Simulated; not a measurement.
**ScCuO2: further runs on the relaxed cell**

Aim: for ScCuO2, locate the band edges and the effective masses, compare with the cell as listed and compute the optical spectrum.

Method: DFT r2SCAN, scalar-relativistic, plane waves, PAW.

## (1) The starting structure

The structure is trigonal, space group R-3m (No. 166). Conventional cell: a = 3.216 Å, b = 3.216 Å, c = 17.030 Å, α = 90.00°, β = 90.00°, γ = 120.00°. Sc (site symmetry -3m) has 6 O at 2.12 Å in its first shell of neighbours. Around Cu (site symmetry -3m) lie 2 O at 1.82 Å. O (site symmetry 3m) is surrounded by 1 Cu at 1.82 Å and 3 Sc at 2.12 Å.

Coordinates:

```cif
data_structure
_symmetry_space_group_name_H-M 'P 1'
_symmetry_Int_Tables_number 1
_cell_length_a 5.9725
_cell_length_b 5.9725
_cell_length_c 5.9725
_cell_angle_alpha 31.236
_cell_angle_beta 31.236
_cell_angle_gamma 31.236
_cell_volume 50.84
loop_
_atom_site_label
_atom_site_type_symbol
_atom_site_fract_x
_atom_site_fract_y
_atom_site_fract_z
_atom_site_occupancy
Sc1 Sc 0.50000 0.50000 0.50000 1
Cu1 Cu 0.00000 0.00000 0.00000 1
O1 O 0.10696 0.10696 0.10696 1
O2 O 0.89304 0.89304 0.89304 1
```

It is the result of an earlier relaxation at this level (volume 12.71 Å³/atom; gap on the mesh: 2.47 eV).

## (2) Band edges anywhere in the zone

input.yaml

```yaml
crystal:
  lattice:
    - [1.6079485581, 0.9283495329, 5.6765752685]
    - [-1.6079485581, 0.9283495329, 5.6765752685]
    - [0.0, -1.8566990658, 5.6765752685]
  atoms:
    - { symbol: Sc, position: [0.5, 0.5, 0.5] }
    - { symbol: Cu, position: [0.0, 0.0, 0.0] }
    - { symbol: O, position: [0.1069555236, 0.1069555236, 0.1069555236] }
    - { symbol: O, position: [0.8930444764, 0.8930444764, 0.8930444764] }
basis:
  ecutwfc: 500
kpoints:
  mp_grid: { grid: [12, 12, 12] }
  band_path: { path: [VBM, CBM], npoints: 2 }
hamiltonian:
  xc: r2scan
scf:
  occupations: { method: gaussian, width: 0.02 }
output:
  forces: false
  stress: false
  eigenvalues: true
checkpoint:
  read: start.run
  write: ck
  compress: false
  write_wavefunctions: false
  write_every: 100000
```

Launch:

```console
$ dft run input.yaml --threads 1 --pin off --max-ram 2560MiB --backend cpu --events-out ev --progress --plain --runs-dir out
```

Output:

```text
Warning: RAYON_NUM_THREADS=1 ignored (pool sized by the plan → 1); use --threads N
basis.fft_grid_basis auto: the FFT boxes are laid along the combinations [[1, 0, -1], [0, 1, -1], [0, 0, 1]] of the cell's own vectors, 3.216, 3.216 and 5.973 Å long. The dense box has 24×24×45 points. Along the cell's own vectors, as sized, it would have 45×45×45, 3.52 times as many. Of the 12 symmetry operations that the crystal satisfies within crystal.symmetry.tolerance (time reversal apart; of a slab, those that keep its plane) the dense box along the cell's own vectors carries 12, and the one as laid loses 8 of those. basis.fft_grid_basis: typed keeps the cell's own vectors: state it where this run's energies or levels are differenced outside the engine with another run's, or held beside a run that keeps those vectors.
Engine: dft, x86_64-unknown-linux-gnu
Pseudopotentials: kind: paw
Pseudopotential: Sc, paw, valence charge 11, recommended cutoff 500 eV (meta_gga), Sc.paw
Pseudopotential: Cu, paw, valence charge 19, recommended cutoff 500 eV (meta_gga), Cu.paw
Pseudopotential: O, paw, valence charge 6, recommended cutoff 500 eV (meta_gga), O.paw
Functional definition: r2SCAN
  parameter k0 = 0.174
  parameter k1 = 0.065
  parameter a1 = 4.9479
  exchange = r2scan_x(k0 = k0, k1 = k1, a1 = a1)
  correlation = r2scan_c
scf.n_extra_bands: the run solves 31 bands and not the automatic 26, as the state that it takes up was solved on those
Crystal: 4 atoms, lattice volume = 50.842 Å³
Basis set: ecut = 500 eV, 1275 PW (Γ), FFT grids on a1−a3, a2−a3, a3, exchange–correlation on 96×96×180 points (64 copies of the dense FFT grid, shifted against one another)
Bands: 31, of which v1, the nominal top of the filled ones, is band 21 counted from 1 (20 counted from 0)
Symmetry: 12 space group operations
Space group: R-3m (ITA 166), of the structure as read, at distance tolerance 3.7e-5 Å
k-points: 189 of 1728
Non-local potential: Sc, projectors of the file, l = 0: 3, l = 1: 2, l = 2: 3, l = 3: 1
Non-local potential: Cu, projectors of the file, l = 0: 3, l = 1: 2, l = 2: 3, l = 3: 1
Non-local potential: O, projectors of the file, l = 0: 2, l = 1: 2, l = 2: 1
PAW form: soft (Blöchl's): semilocal exchange-correlation on the pseudo side does not see the compensation charge
PAW frozen core: Sc, regenerated for the run's functional (the file was generated under x = pbe(κ = 0.804, μ = 0.2195149727645171), c = pbe(β = 0.06672455060314922))
PAW frozen core: Cu, regenerated for the run's functional (the file was generated under x = pbe(κ = 0.804, μ = 0.2195149727645171), c = pbe(β = 0.06672455060314922))
PAW frozen core: O, regenerated for the run's functional (the file was generated under x = pbe(κ = 0.804, μ = 0.2195149727645171), c = pbe(β = 0.06672455060314922))
PAW one-centre angular grid: Sc, 590 points (default); XC on 160 Gauss nodes
PAW one-centre angular grid: Cu, 590 points (default); XC on 160 Gauss nodes
PAW one-centre angular grid: O, 302 points (default); XC on 160 Gauss nodes
Initial density: read from a saved state, or passed on in memory by an earlier SCF of this step, an earlier step, the calling program or the single point that the run made first
Stability of the state it starts from, as read at its close in the unpolarized treatment: not read negative (Ritz values of 1 − χ₀K, real part plus size of imaginary part, from 0.95 to 1.1, by its mixing steps under the symmetry group of the SCF that read it)
Initial wavefunctions: pseudopotential atomic-orbital guess
Functional: x = r2scan, c = r2scan; τ floored in thin density (d = 2e-4 eV/Å³)
iter 1 solved again at ethr=2.61e-8 eV; its pass at ethr=3.10e-3 eV (dr2=1.10e-5 eV) is discarded
SCF iter   1: F=—  HF=-9914.180456 eV  |F-HF|=—  |Δ(HF+E_count)|=         —  Δρ=7.06e-6  dr2=2.70e-8  dr2_τ=9.63e-10  ethr=2.61e-8  ⟨swp⟩=3.0  Hψ=38501  notcnv=0
preconditioner: auto → none  [insulator: Δε(μ)=2.465 eV  Ē_g=16.952 eV  σ=0.020 eV  W_gap=1.00  n_scr=16 (ndim 8)  ℏωp=29.5 eV  f_vac=0.018  D(μ)=0.00/eV (n_scr^D=0)  ε∞_Penn≈4.0]
SCF iter   2: F=-9914.180456 eV  HF=-9914.180456 eV  |F-HF|=4.54e-8  |Δ(HF+E_count)|=   1.22e-9  Δρ=1.06e-5  dr2=4.09e-8  dr2_τ=9.50e-10  ethr=6.43e-11  ⟨swp⟩=3.7  Hψ=13268  notcnv=0
SCF 1 converged in 2 iterations: F = -9914.180456 eV  dr2 = 4.09e-8
NSCF: frozen V_eff on 32 k-points
NSCF: frozen V_eff on 32 k-points
NSCF: frozen V_eff on 32 k-points
NSCF: frozen V_eff on 32 k-points
NSCF: frozen V_eff on 4 k-points
NSCF: frozen V_eff on 12 k-points
NSCF: frozen V_eff on 18 k-points
NSCF: frozen V_eff on 12 k-points
NSCF: frozen V_eff on 19 k-points
NSCF: frozen V_eff on 5 k-points
NSCF: frozen V_eff on 3 k-points
SCF converged after 2 iterations
Free energy (F): -9914.180456 eV
Harris-Foulkes:  -9914.180456 eV  (|F-HF|=4.54e-8)
Internal energy: -9914.180456 eV  (E = F + TS)
E sigma→0 (E₀):  -9914.180456 eV
Fermi energy:    10.654771 eV
--- Per-component energies (eV) ---
  E_band       = -673.055399
  E_kinetic    = 916.375675
  E_local      = -6607.606773  (includes V_loc(G=0)·N_el)
  E_nonlocal   = 572.936371
  E_hartree    = 2791.946499
  E_xc         = -331.905819
  E_vxc        = -478.921667  (∫ρ·V_xc dr)
  E_paw        = -2964.932220  (= ΣΔE_a)
  E_vpaw       = -691.455378  (= ΣTr[D̂ρ^β])
  E_aug_tail   = 0.002090  (compensation charges beyond the density's cutoff)
  E_vtau       = 31.738661  (kinetic-family band-sum trace: ∫τ·v_τ [+ j·A + Jᵃ·Aᵃ] dr)
  E_ewald      = -4290.392797
  E_core_change = -0.603482  (= ΣΔE_core)
  E_smearing   = -0.000000  (= −TS)
  E_closure    = -0.000000  (closes the sum)
  Σ components = -9914.180456   (vs F -9914.180456, Δ=0.00e0)
--- Band table (eV; the first three rows and the last of 189) ---
  k-point 0: bands = ["-105.6222", "-61.6322", "-61.3845", "-61.3845", "-41.4245", "-19.2502", "-18.8610", "-18.8610", "-10.5080", "-9.2180", "2.5651", "4.6581", "4.6581", "6.0176", "6.5909", "7.0014", "7.0014", "8.0160", "8.0160", "8.3909", "8.3909", "12.2595", "13.0997", "13.0997", "14.0053", "16.2683", "16.2683", "16.8594", "19.3749", "23.4331", "25.7021"]
  k-point 1: bands = ["-105.6222", "-61.6322", "-61.3847", "-61.3845", "-41.4204", "-19.2382", "-18.9078", "-18.8681", "-10.4373", "-9.2518", "2.6467", "4.5364", "4.6992", "6.1323", "6.3912", "6.9091", "7.0793", "8.0053", "8.0468", "8.4046", "8.4151", "12.3597", "13.0811", "13.1992", "13.9961", "15.9077", "16.2441", "17.3789", "19.4922", "23.5084", "24.4748"]
  k-point 2: bands = ["-105.6222", "-61.6321", "-61.3854", "-61.3847", "-41.4091", "-19.2062", "-19.0313", "-18.8876", "-10.2480", "-9.3422", "2.8737", "4.3251", "4.8127", "5.8506", "6.3328", "6.6757", "7.2882", "7.9945", "8.1268", "8.4578", "8.4798", "12.6012", "13.0396", "13.4546", "13.9586", "15.5575", "16.1878", "18.1718", "19.7997", "21.9985", "23.8576"]
  k-point 188: bands = ["-105.6222", "-61.6322", "-61.3845", "-61.3845", "-41.4245", "-19.2529", "-18.8610", "-18.8610", "-10.3344", "-9.4376", "3.8256", "4.2955", "4.9035", "4.9035", "6.2625", "6.2625", "6.6647", "8.0203", "8.0203", "9.0236", "9.0236", "13.0709", "13.0709", "13.5825", "13.7265", "15.8498", "16.0809", "16.0809", "19.3508", "24.6848", "25.7578"]
```

Wall time 20 s (1 thread of Intel Xeon Platinum 8488C (Sapphire Rapids), shared host); peak memory 0.67 GiB.

start.run is the saved state of the run that this one goes on from.

## (3) Levels beside the edges

input.yaml, as its differences from that of step 2:

```diff
@@ -14,3 +14,2 @@
   mp_grid: { grid: [12, 12, 12] }
-  band_path: { path: [VBM, CBM], npoints: 2 }
 hamiltonian:
@@ -23,2 +22,35 @@
   eigenvalues: true
+  eigenstates:
+    kpoints:
+      - [0.0, 0.0, 0.5]
+      - [0.005118259, -0.005118259, 0.5]
+      - [-0.005118259, 0.005118259, 0.5]
+      - [0.002955028, 0.002955028, 0.494089943]
+      - [-0.002955028, -0.002955028, 0.505910057]
+      - [0.0180691, 0.0180691, 0.5180691]
+      - [-0.0180691, -0.0180691, 0.4819309]
+      - [0.005708676, -0.001529635, 0.495820959]
+      - [-0.005708676, 0.001529635, 0.504179041]
+      - [0.016395939, 0.009157628, 0.512776783]
+      - [-0.016395939, -0.009157628, 0.487223217]
+      - [0.014866304, 0.014866304, 0.508597742]
+      - [-0.014866304, -0.014866304, 0.491402258]
+      - [0.015093315, 0.009183258, 0.507020027]
+      - [-0.015093315, -0.009183258, 0.492979973]
+      - [0.0, 0.0, 0.5]
+      - [0.005118259, -0.005118259, 0.5]
+      - [-0.005118259, 0.005118259, 0.5]
+      - [0.002955028, 0.002955028, 0.494089943]
+      - [-0.002955028, -0.002955028, 0.505910057]
+      - [0.0180691, 0.0180691, 0.5180691]
+      - [-0.0180691, -0.0180691, 0.4819309]
+      - [0.005708676, -0.001529635, 0.495820959]
+      - [-0.005708676, 0.001529635, 0.504179041]
+      - [0.016395939, 0.009157628, 0.512776783]
+      - [-0.016395939, -0.009157628, 0.487223217]
+      - [0.014866304, 0.014866304, 0.508597742]
+      - [-0.014866304, -0.014866304, 0.491402258]
+      - [0.015093315, 0.009183258, 0.507020027]
+      - [-0.015093315, -0.009183258, 0.492979973]
+    e_range: [-3.965588, 3.965588]
 checkpoint:
```

Launch:

```console
$ dft run input.yaml --threads 1 --pin off --max-ram 2560MiB --backend cpu --events-out ev --progress --plain --runs-dir out
```

Output:

```text
[... 38 lines left out ...]
SCF 1 converged in 2 iterations: F = -9914.180456 eV  dr2 = 4.09e-8
NSCF: frozen V_eff on 30 k-points
SCF converged after 2 iterations
Free energy (F): -9914.180456 eV
Harris-Foulkes:  -9914.180456 eV  (|F-HF|=4.54e-8)
Internal energy: -9914.180456 eV  (E = F + TS)
E sigma→0 (E₀):  -9914.180456 eV
Fermi energy:    10.654771 eV
--- Per-component energies (eV) ---
  E_band       = -673.055399
  E_kinetic    = 916.375675
  E_local      = -6607.606773  (includes V_loc(G=0)·N_el)
  E_nonlocal   = 572.936371
  E_hartree    = 2791.946499
  E_xc         = -331.905819
  E_vxc        = -478.921667  (∫ρ·V_xc dr)
  E_paw        = -2964.932220  (= ΣΔE_a)
  E_vpaw       = -691.455378  (= ΣTr[D̂ρ^β])
  E_aug_tail   = 0.002090  (compensation charges beyond the density's cutoff)
  E_vtau       = 31.738661  (kinetic-family band-sum trace: ∫τ·v_τ [+ j·A + Jᵃ·Aᵃ] dr)
  E_ewald      = -4290.392797
  E_core_change = -0.603482  (= ΣΔE_core)
  E_smearing   = -0.000000  (= −TS)
  E_closure    = -0.000000  (closes the sum)
  Σ components = -9914.180456   (vs F -9914.180456, Δ=0.00e0)
--- Band table (eV; the first three rows and the last of 189) ---
  k-point 0: bands = ["-105.6222", "-61.6322", "-61.3845", "-61.3845", "-41.4245", "-19.2502", "-18.8610", "-18.8610", "-10.5080", "-9.2180", "2.5651", "4.6581", "4.6581", "6.0176", "6.5909", "7.0014", "7.0014", "8.0160", "8.0160", "8.3909", "8.3909", "12.2595", "13.0997", "13.0997", "14.0053", "16.2683", "16.2683", "16.8594", "19.3749", "23.4331", "25.7021"]
  k-point 1: bands = ["-105.6222", "-61.6322", "-61.3847", "-61.3845", "-41.4204", "-19.2382", "-18.9078", "-18.8681", "-10.4373", "-9.2518", "2.6467", "4.5364", "4.6992", "6.1323", "6.3912", "6.9091", "7.0793", "8.0053", "8.0468", "8.4046", "8.4151", "12.3597", "13.0811", "13.1992", "13.9961", "15.9077", "16.2441", "17.3789", "19.4922", "23.5084", "24.4748"]
  k-point 2: bands = ["-105.6222", "-61.6321", "-61.3854", "-61.3847", "-41.4091", "-19.2062", "-19.0313", "-18.8876", "-10.2480", "-9.3422", "2.8737", "4.3251", "4.8127", "5.8506", "6.3328", "6.6757", "7.2882", "7.9945", "8.1268", "8.4578", "8.4798", "12.6012", "13.0396", "13.4546", "13.9586", "15.5575", "16.1878", "18.1718", "19.7997", "21.9985", "23.8576"]
  k-point 188: bands = ["-105.6222", "-61.6322", "-61.3845", "-61.3845", "-41.4245", "-19.2529", "-18.8610", "-18.8610", "-10.3344", "-9.4376", "3.8256", "4.2955", "4.9035", "4.9035", "6.2625", "6.2625", "6.6647", "8.0203", "8.0203", "9.0236", "9.0236", "13.0709", "13.0709", "13.5825", "13.7265", "15.8498", "16.0809", "16.0809", "19.3508", "24.6848", "25.7578"]
```

It took 15 s on 1 thread of Intel Xeon Platinum 8488C (Sapphire Rapids), shared host; peak memory 0.67 GiB.

The search puts the valence top at k = (0.000, 0.000, 0.500) and the conduction bottom at (0.000, 0.000, 0.500), 2.47 eV apart.

Effective masses from the curvature, by central differences over 0.02 1/Å, in electron masses along Cartesian directions (n/a: flat, of the wrong sign, or not an extremum):

```
 carrier  band     x     y     z  [110]  [101]  [011]  [111]
    hole    21   n/a  0.40  1.60   0.80   3.16   1.21   1.81
electron    22  0.97  0.48  0.80   0.64   0.88   1.70   1.36
```

## (4) Back to the database's cell

input.yaml

```yaml
crystal:
  lattice:
    - [1.6077489855, 0.9282343096, 5.69633]
    - [-1.6077489855, 0.9282343096, 5.69633]
    - [0.0, -1.8564686191, 5.69633]
  atoms:
    - { symbol: Sc, position: [0.5, 0.5, 0.5] }
    - { symbol: Cu, position: [0.0, 0.0, 0.0] }
    - { symbol: O, position: [0.1052, 0.1052, 0.1052] }
    - { symbol: O, position: [0.8948, 0.8948, 0.8948] }
basis:
  ecutwfc: 500
kpoints:
  mp_grid: { grid: [12, 12, 12] }
hamiltonian:
  xc: r2scan
scf:
  occupations: { method: gaussian, width: 0.02 }
output:
  forces: true
  stress: true
  eigenvalues: true
  populations: true
```

Launch:

```console
$ dft run input.yaml --threads 1 --pin off --max-ram 2560MiB --backend cpu --events-out ev --progress --plain --runs-dir out
```

Output:

```text
[... 41 lines left out ...]
SCF 1 converged in 8 iterations: F = -9914.156271 eV  dr2 = 3.45e-8
SCF converged after 8 iterations
Free energy (F): -9914.156271 eV
Harris-Foulkes:  -9914.156271 eV  (|F-HF|=1.98e-8)
Internal energy: -9914.156271 eV  (E = F + TS)
E sigma→0 (E₀):  -9914.156271 eV
Fermi energy:    10.629302 eV
--- Per-component energies (eV) ---
  E_band       = -675.179434
  E_kinetic    = 915.717987
  E_local      = -6631.338713  (includes V_loc(G=0)·N_el)
  E_nonlocal   = 572.475807
  E_hartree    = 2802.722517
  E_xc         = -331.850393
  E_vxc        = -478.887874  (∫ρ·V_xc dr)
  E_paw        = -2964.346213  (= ΣΔE_a)
  E_vpaw       = -690.383664  (= ΣTr[D̂ρ^β])
  E_aug_tail   = 0.002103  (compensation charges beyond the density's cutoff)
  E_vtau       = 31.775120  (kinetic-family band-sum trace: ∫τ·v_τ [+ j·A + Jᵃ·Aᵃ] dr)
  E_ewald      = -4276.935885
  E_core_change = -0.603482  (= ΣΔE_core)
  E_smearing   = -0.000000  (= −TS)
  E_closure    = 0.000000  (closes the sum)
  Σ components = -9914.156271   (vs F -9914.156271, Δ=0.00e0)
--- Forces (eV/Å), atoms counted from 1 ---
  atom   1  Sc    -0.00000000     0.00000000     0.00000000
  atom   2  Cu     0.00000000     0.00000000     0.00000000
  atom   3  O     -0.00000000     0.00000000     0.83419564
  atom   4  O      0.00000000    -0.00000000    -0.83419564
  max |Σ_I F_I| component: 2.47e-31 eV/Å
--- Stress (GPa, compression-positive) ---
       -1.677946       0.000000       0.000000
        0.000000      -1.677946       0.000000
        0.000000       0.000000       1.208532
  P = ⅓ Tr σ = -0.7158 GPa (-7.158 kbar)
--- Band table (eV; the first three rows and the last of 189) ---
  k-point 0: bands = ["-105.6145", "-61.6399", "-61.3698", "-61.3698", "-41.5908", "-19.3911", "-19.0248", "-19.0248", "-10.5513", "-9.3312", "2.4765", "4.6826", "4.6826", "5.9446", "6.5907", "6.9147", "6.9147", "8.0348", "8.0348", "8.4283", "8.4283", "12.2952", "12.9511", "12.9511", "13.8476", "15.9445"]
  k-point 1: bands = ["-105.6145", "-61.6399", "-61.3701", "-61.3699", "-41.5868", "-19.3795", "-19.0689", "-19.0318", "-10.4852", "-9.3614", "2.5566", "4.5521", "4.7196", "6.0541", "6.3453", "6.8238", "7.0421", "8.0239", "8.0655", "8.4447", "8.4540", "12.3959", "12.9241", "13.0483", "13.8494", "15.6470"]
  k-point 2: bands = ["-105.6145", "-61.6399", "-61.3708", "-61.3701", "-41.5758", "-19.3486", "-19.1855", "-19.0506", "-10.3079", "-9.4427", "2.7790", "4.3244", "4.8217", "5.7845", "6.2287", "6.5932", "7.2860", "8.0132", "8.1456", "8.5026", "8.5231", "12.6434", "12.8591", "13.2990", "13.8417", "15.3306"]
  k-point 188: bands = ["-105.6145", "-61.6399", "-61.3698", "-61.3698", "-41.5908", "-19.3939", "-19.0249", "-19.0249", "-10.3558", "-9.5736", "3.7721", "4.1879", "4.9627", "4.9627", "6.1481", "6.1481", "6.6564", "8.0391", "8.0391", "9.0678", "9.0678", "12.9199", "12.9199", "13.4068", "13.9201", "15.6387"]
--- Löwdin populations: 4 sites ---
  site symbol       q [e]
     0     Sc      9.7833
     1     Cu     18.3804
     2      O      6.8484
     3      O      6.8484
  spilling = 0.003322 (of n_electrons = 42.000000)
```

Wall time 22 s (1 thread of Intel Xeon Platinum 8488C (Sapphire Rapids), shared host); peak memory 0.68 GiB.

By site:

```
atom  Löwdin electrons
 Sc1              9.78
 Cu2             18.38
  O3              6.85
  O4              6.85
```

## (5) The listed cell with its atoms relaxed

input.yaml, as its differences from that of step 4:

```diff
@@ -22,2 +22,5 @@
   eigenvalues: true
-  populations: true
+relax:
+  adjacent_minimum: "off"
+  f_tol: 0.01
+  max_steps: 40
```

Launch:

```console
$ dft run input.yaml --threads 1 --pin off --max-ram 2560MiB --backend cpu --events-out ev --progress --plain --runs-dir out
```

Output:

```text
[... 77 lines left out ...]
SCF 5 converged in 2 iterations: F = -9914.179767 eV  dr2 = 3.94e-8
SCF converged after 2 iterations
Free energy (F): -9914.179767 eV
Harris-Foulkes:  -9914.179767 eV  (|F-HF|=4.38e-8)
Internal energy: -9914.179767 eV  (E = F + TS)
E sigma→0 (E₀):  -9914.179767 eV
Fermi energy:    10.606636 eV
--- Per-component energies (eV) ---
  E_band       = -674.724344
  E_kinetic    = 916.076941
  E_local      = -6612.750357  (includes V_loc(G=0)·N_el)
  E_nonlocal   = 573.030775
  E_hartree    = 2793.820354
  E_xc         = -331.802359
  E_vxc        = -478.772968  (∫ρ·V_xc dr)
  E_paw        = -2965.028698  (= ΣΔE_a)
  E_vpaw       = -691.669259  (= ΣTr[D̂ρ^β])
  E_aug_tail   = 0.002104  (compensation charges beyond the density's cutoff)
  E_vtau       = 31.734695  (kinetic-family band-sum trace: ∫τ·v_τ [+ j·A + Jᵃ·Aᵃ] dr)
  E_ewald      = -4286.925044
  E_core_change = -0.603482  (= ΣΔE_core)
  E_smearing   = -0.000000  (= −TS)
  E_closure    = 0.000000  (closes the sum)
  Σ components = -9914.179767   (vs F -9914.179767, Δ=0.00e0)
--- Forces (eV/Å), atoms counted from 1 ---
  atom   1  Sc     0.00000000     0.00000000     0.00000000
  atom   2  Cu     0.00000000     0.00000000    -0.00000000
  atom   3  O     -0.00000000     0.00000000     0.00726161
  atom   4  O     -0.00000000    -0.00000000    -0.00726161
  max |Σ_I F_I| component: 8.10e-18 eV/Å
--- Stress (GPa, compression-positive) ---
       -0.341471       0.000000       0.000000
        0.000000      -0.341471      -0.000000
        0.000000      -0.000000      -1.285648
  P = ⅓ Tr σ = -0.6562 GPa (-6.562 kbar)
--- Band table (eV; the first three rows and the last of 189) ---
  k-point 0: bands = ["-105.6596", "-61.6671", "-61.4232", "-61.4232", "-41.4850", "-19.3062", "-18.9208", "-18.9208", "-10.5313", "-9.2581", "2.5419", "4.6455", "4.6455", "5.9752", "6.5592", "6.9652", "6.9652", "7.9769", "7.9769", "8.3501", "8.3501", "12.1726", "13.0429", "13.0429", "13.9379", "16.1827"]
  k-point 1: bands = ["-105.6596", "-61.6670", "-61.4234", "-61.4233", "-41.4809", "-19.2943", "-18.9672", "-18.9280", "-10.4612", "-9.2914", "2.6238", "4.5205", "4.6861", "6.0923", "6.3587", "6.8734", "7.0431", "7.9662", "8.0077", "8.3631", "8.3739", "12.2731", "13.0232", "13.1422", "13.9303", "15.8283"]
  k-point 2: bands = ["-105.6596", "-61.6670", "-61.4242", "-61.4235", "-41.4697", "-19.2625", "-19.0896", "-18.9474", "-10.2737", "-9.3802", "2.8513", "4.3044", "4.7981", "5.8176", "6.2945", "6.6413", "7.2515", "7.9552", "8.0876", "8.4141", "8.4375", "12.5182", "12.9762", "13.3970", "13.8975", "15.4809"]
  k-point 188: bands = ["-105.6596", "-61.6671", "-61.4232", "-61.4232", "-41.4850", "-19.3088", "-18.9209", "-18.9209", "-10.3615", "-9.4726", "3.7896", "4.2629", "4.8870", "4.8870", "6.2385", "6.2385", "6.6320", "7.9811", "7.9811", "8.9718", "8.9718", "13.0148", "13.0148", "13.5266", "13.6446", "15.7591"]
--- Relaxed structure (4 steps of the walk, 4 accepted, 0 SCFs on fresh bases) ---
  F+E_penalty+E_count = -9914.17976655 eV   max|allowed force component| = 7.220e-3 eV/Å
  atoms:
    - { symbol: Sc, position: [0.5, 0.5, 0.49999999999999994] }
    - { symbol: Cu, position: [-5.665457798483764e-31, -5.665208235020375e-31, 1.1331342233758767e-30] }
    - { symbol: O, position: [0.10685149635838675, 0.10685149635838675, 0.10685149635838675] }
    - { symbol: O, position: [0.8931485036416131, 0.8931485036416131, 0.8931485036416132] }
```

Run time: 79 s. Hardware: 1 thread of Intel Xeon Platinum 8488C (Sapphire Rapids), shared host; peak memory 0.71 GiB.

(Part 1 of 2 ends here.)
